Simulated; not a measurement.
**C3H9OV: inputs that go wrong**

3 inputs were typed for C3H9OV. Each is run as it stands; the log then has to tell whether the result can be used.

Program: an electronic-structure code, Gaussian basis. Level of theory: the settings change from run to run. These are calculated values, not measurements.

## Step 1: The geometry

An earlier PBE0-D4 in a triple-zeta def2 set relaxation fixed the geometry.

14 atoms, charge 0, spin multiplicity 1.

Atoms are counted from 1 here; the program's logs count them from 0.

Bond lengths: C1–V2 2.004 Å, C1–H6 1.096 Å, C1–H7 1.093 Å, C1–H8 1.093 Å, V2–C3 2.004 Å, V2–C4 2.004 Å, V2–O5 1.555 Å, C3–H9 1.093 Å, C3–H10 1.096 Å, C3–H11 1.093 Å, C4–H12 1.096 Å, C4–H13 1.093 Å, C4–H14 1.094 Å. Angles: V2–C1–H6 108.2°, V2–C1–H7 109.7°, V2–C1–H8 110.1°, H6–C1–H7 109.9°, H6–C1–H8 110.0°, H7–C1–H8 108.9°, C1–V2–C3 111.6°, C1–V2–C4 111.6°, C1–V2–O5 107.2°, C3–V2–C4 111.7°, C3–V2–O5 107.2°, C4–V2–O5 107.2°, V2–C3–H9 109.9°, V2–C3–H10 108.2°, V2–C3–H11 109.8°, H9–C3–H10 110.0°, H9–C3–H11 108.9°, H10–C3–H11 110.0° and more.

## Step 2: Try 1

in.yaml

```yaml
crystal:
  periodic: [false, false, false]
  atoms:
    - {symbol: C, position_ang: [-1.501662, 1.191684, 0.002509]}
    - {symbol: V, position_ang: [0.260149, 0.275563, -0.270549]}
    - {symbol: C, position_ang: [1.248512, 0.045977, 1.458020]}
    - {symbol: C, position_ang: [0.043853, -1.467463, -1.236237]}
    - {symbol: O, position_ang: [1.123856, 1.199228, -1.175401]}
    - {symbol: H, position_ang: [-2.130367, 0.545236, 0.625012]}
    - {symbol: H, position_ang: [-1.344868, 2.151807, 0.501760]}
    - {symbol: H, position_ang: [-1.986434, 1.368965, -0.961067]}
    - {symbol: H, position_ang: [1.398136, 1.018730, 1.934102]}
    - {symbol: H, position_ang: [0.652437, -0.602104, 2.110141]}
    - {symbol: H, position_ang: [2.224394, -0.409727, 1.269885]}
    - {symbol: H, position_ang: [-0.526903, -2.146743, -0.593262]}
    - {symbol: H, position_ang: [1.021681, -1.899576, -1.463292]}
    - {symbol: H, position_ang: [-0.495683, -1.300776, -2.172921]}
basis:
  gaussian: {orbitals: aug-pcseg-2, point_charges: [{charge: 0.50, position_ang: [6.203, -0.776, -0.607]}]}
magnetization: {spin_polarized: true, initial_magnetization: 1}
hamiltonian: {xc: {name: B2PLYP}}
output: {forces: true}
```

The run is started by

```sh
$ dft run in.yaml --threads 4 --pin off --events-out ev --progress --plain --max-ram 11315MiB
```

The log of the run:

```text
Error: a molecule whose nuclei and cores have a total charge of 58 cannot have a net charge of 0 together with 1 unpaired electrons
```

Run time: 0.05 s. Hardware: 4 threads of AMD EPYC 9R45, shared host.

What is wrong: The program refused the input. The number of unpaired electrons doesn't fit the electron count. Fix: make charge and initial_magnetization agree: an even electron count takes an even number of unpaired electrons, and remove the point charge.

## Step 3: Try 2

in.yaml

```yaml
crystal:
  periodic: [false, false, false]
  atoms:
    - {symbol: C, position_ang: [-1.501662, 1.191684, 0.002509]}
    - {symbol: V, position_ang: [0.260149, 0.275563, -0.270549]}
    - {symbol: C, position_ang: [1.248512, 0.045977, 1.458020]}
    - {symbol: C, position_ang: [0.043853, -1.467463, -1.236237]}
    - {symbol: O, position_ang: [1.123856, 1.199228, -1.175401]}
    - {symbol: H, position_ang: [-2.130367, 0.545236, 0.625012]}
    - {symbol: H, position_ang: [-1.344868, 2.151807, 0.501760]}
    - {symbol: H, position_ang: [-1.986434, 1.368965, -0.961067]}
    - {symbol: H, position_ang: [1.398136, 1.018730, 1.934102]}
    - {symbol: H, position_ang: [0.652437, -0.602104, 2.110141]}
    - {symbol: H, position_ang: [-0.476903, -2.096743, -0.293262]}
    - {symbol: H, position_ang: [-0.526903, -2.146743, -0.593262]}
    - {symbol: H, position_ang: [1.021681, -1.899576, -1.463292]}
    - {symbol: H, position_ang: [-0.495683, -1.300776, -2.172921]}
basis:
  gaussian: {orbitals: def2-SVPD, fitting: {mean_field: def2-universal-jkfit}}
total_charge: 1
magnetization: {spin_polarized: true, initial_magnetization: 1}
hamiltonian: {xc: {name: r2SCAN}}
output: {forces: true}
```

The command is unchanged.

The log of the run (excerpt; [...] marks lines left out):

```text
Functional definition: r2SCAN
  name "r2SCAN"
  cite "Furness, Kaplan, Ning, Perdew & Sun, J. Phys. Chem. Lett. 11, 8208 (2020) doi:10.1021/acs.jpclett.0c02405"
  cite "Furness, Kaplan, Ning, Perdew & Sun, J. Phys. Chem. Lett. 11, 9248 (2020) doi:10.1021/acs.jpclett.0c03077"
  parent r2scan
[...]
728 factors; integrals over basis functions are off by at most 2.4e-1 eV
[...]
mean field -30955.60746870 eV, -1137.5975920104 hartree, gradient 3.6e-5 eV, S^2 0.762131; 0 other end points of the search recorded, 0 dependent functions left out
[...]
reference -30955.60749965 eV, -1137.5975931477 hartree; 29, 28 occupied and 160, 161 virtual orbitals, 728 factors
Total energy: -30955.60749965 eV, -1137.5975931477 hartree
Atom 0 at    -1.501662     1.191684     0.002509 Å, force     0.464456    -0.300243    -0.078078 eV/Å
[...]
Atom 4 at     1.123856     1.199228    -1.175401 Å, force    -0.148442    -0.190731    -0.179286 eV/Å
Atom 5 at    -2.130367     0.545236     0.625012 Å, force    -0.131582    -0.223445     0.248157 eV/Å
Atom 6 at    -1.344868     2.151807     0.501760 Å, force     0.082010     0.277549     0.136870 eV/Å
Atom 7 at    -1.986434     1.368965    -0.961067 Å, force    -0.062535     0.085295    -0.336423 eV/Å
Atom 8 at     1.398136     1.018730     1.934102 Å, force     0.744006     0.202469     0.169822 eV/Å
Atom 9 at     0.652437    -0.602104     2.110141 Å, force     0.230826    -0.559094     0.395216 eV/Å
Atom 10 at    -0.476903    -2.096743    -0.293262 Å, force    19.028458    19.073603   110.211400 eV/Å
Atom 11 at    -0.526903    -2.146743    -0.593262 Å, force   -20.738389   -21.789887  -110.006844 eV/Å
Atom 12 at     1.021681    -1.899576    -1.463292 Å, force    -0.040731    -0.784697     0.584971 eV/Å
Atom 13 at    -0.495683    -1.300776    -2.172921 Å, force    -1.149568    -0.722934     0.348674 eV/Å
Dipole moment:    -0.585732    -1.315899     0.021546 e Å
```

It took 3.2 s on 4 threads of AMD EPYC 9R45, shared host; peak memory 0.44 GiB.

**Diagnosis.** The run converged, but a converged run isn't a right one. One atom was put on top of another. The shortest distance is 0.31 Å (H11–H12), against 1.09 Å in the relaxed molecule. It also asks for charge 1 and multiplicity 2, another species or state than the molecule above. Its energy is no property of the relaxed molecule. Cure: restore the atom's position, and set charge and spin to those of the species named.

## Step 4: Try 3

in.yaml

```yaml
crystal:
  periodic: [false, false, false]
  atoms:
    - {symbol: C, position_ang: [-1.562388, 1.186036, -0.041656]}
    - {symbol: V, position_ang: [0.246141, 0.308215, -0.288027]}
    - {symbol: C, position_ang: [1.216722, 0.076242, 1.531472]}
    - {symbol: C, position_ang: [0.058546, -1.495513, -1.242764]}
    - {symbol: O, position_ang: [1.139684, 1.281271, -1.200641]}
    - {symbol: H, position_ang: [-2.180576, 0.527281, 0.681086]}
    - {symbol: H, position_ang: [-1.343642, 2.119548, 0.523779]}
    - {symbol: H, position_ang: [-1.981839, 1.358361, -0.981591]}
    - {symbol: H, position_ang: [1.411311, 0.971888, 1.882491]}
    - {symbol: H, position_ang: [0.665685, -0.639479, 2.114435]}
    - {symbol: H, position_ang: [2.226063, -0.416779, 1.235504]}
    - {symbol: H, position_ang: [-0.508118, -2.147686, -0.556642]}
    - {symbol: H, position_ang: [1.080856, -1.879312, -1.474661]}
    - {symbol: H, position_ang: [-0.481383, -1.278610, -2.158283]}
basis:
  gaussian: {orbitals: ANO-RCC-VTZP}
hamiltonian: {xc: {name: PBE1PBE}}
```

The command is unchanged.

The log of the run:

```text
Error: YAML parse error: error: line 20 column 19: hamiltonian.xc: no functional is named "PBE1PBE"; the names, which are not case-sensitive, are SVWN5, SPW92, PBE, PBE0, PBEsol, revPBE, revPBE0, RPBE, rPW86-PBE, HSE06, wPBEh, LC-wPBE, HISS, HF, BLYP, B3LYP, B3LYP5, BHLYP, CAM-B3LYP, r2SCAN, r2SCANh, r2SCAN0, r2SCAN50, B97, wB97, wB97X, wB97X-V, B97M-V, wB97M-V, B2PLYP, B2GP-PLYP, PBE0-DH, PBE-QIDH
  --> <input>:20:19
   |
18 | basis:
19 |   gaussian: {orbitals: ANO-RCC-VTZP}
20 | hamiltonian: {xc: {name: PBE1PBE}}
   |                   ^ hamiltonian.xc: no functional is named "PBE1PBE"; the names, which are not case-sensitive, are SVWN5, SPW92, PBE, PBE0, PBEsol, revPBE, revPBE0, RPBE, rPW86-PBE, HSE06, wPBEh, LC-wPBE, HISS, HF, BLYP, B3LYP, B3LYP5, BHLYP, CAM-B3LYP, r2SCAN, r2SCANh, r2SCAN0, r2SCAN50, B97, wB97, wB97X, wB97X-V, B97M-V, wB97M-V, B2PLYP, B2GP-PLYP, PBE0-DH, PBE-QIDH
```

Run time: 0.05 s. Hardware: 4 threads of AMD EPYC 9R45, shared host.

What is wrong: The program refused the input. The method's name isn't one that the program takes here. Its coordinates are also moved off the relaxed structure (shortest distance 0.98 Å, against 1.09 Å), and have to be restored too. Cure: name a functional that the program knows.

## Step 5: Summary

```
try                 level      ended                                                            cause    time
  1    B2PLYP/aug-pcseg-2    refused  the number of unpaired electrons doesn't fit the electron count  0.05 s
  2      r2SCAN/def2-SVPD  converged                               one atom was put on top of another   3.2 s
  3  PBE1PBE/ANO-RCC-VTZP    refused          the method's name isn't one that the program takes here  0.05 s
```

In words: 2 refused, 1 converged. A refusal costs next to no computing time. The dangerous case is the input that converges on a wrong geometry, charge, spin, basis or grid: often only a look at the input shows it.
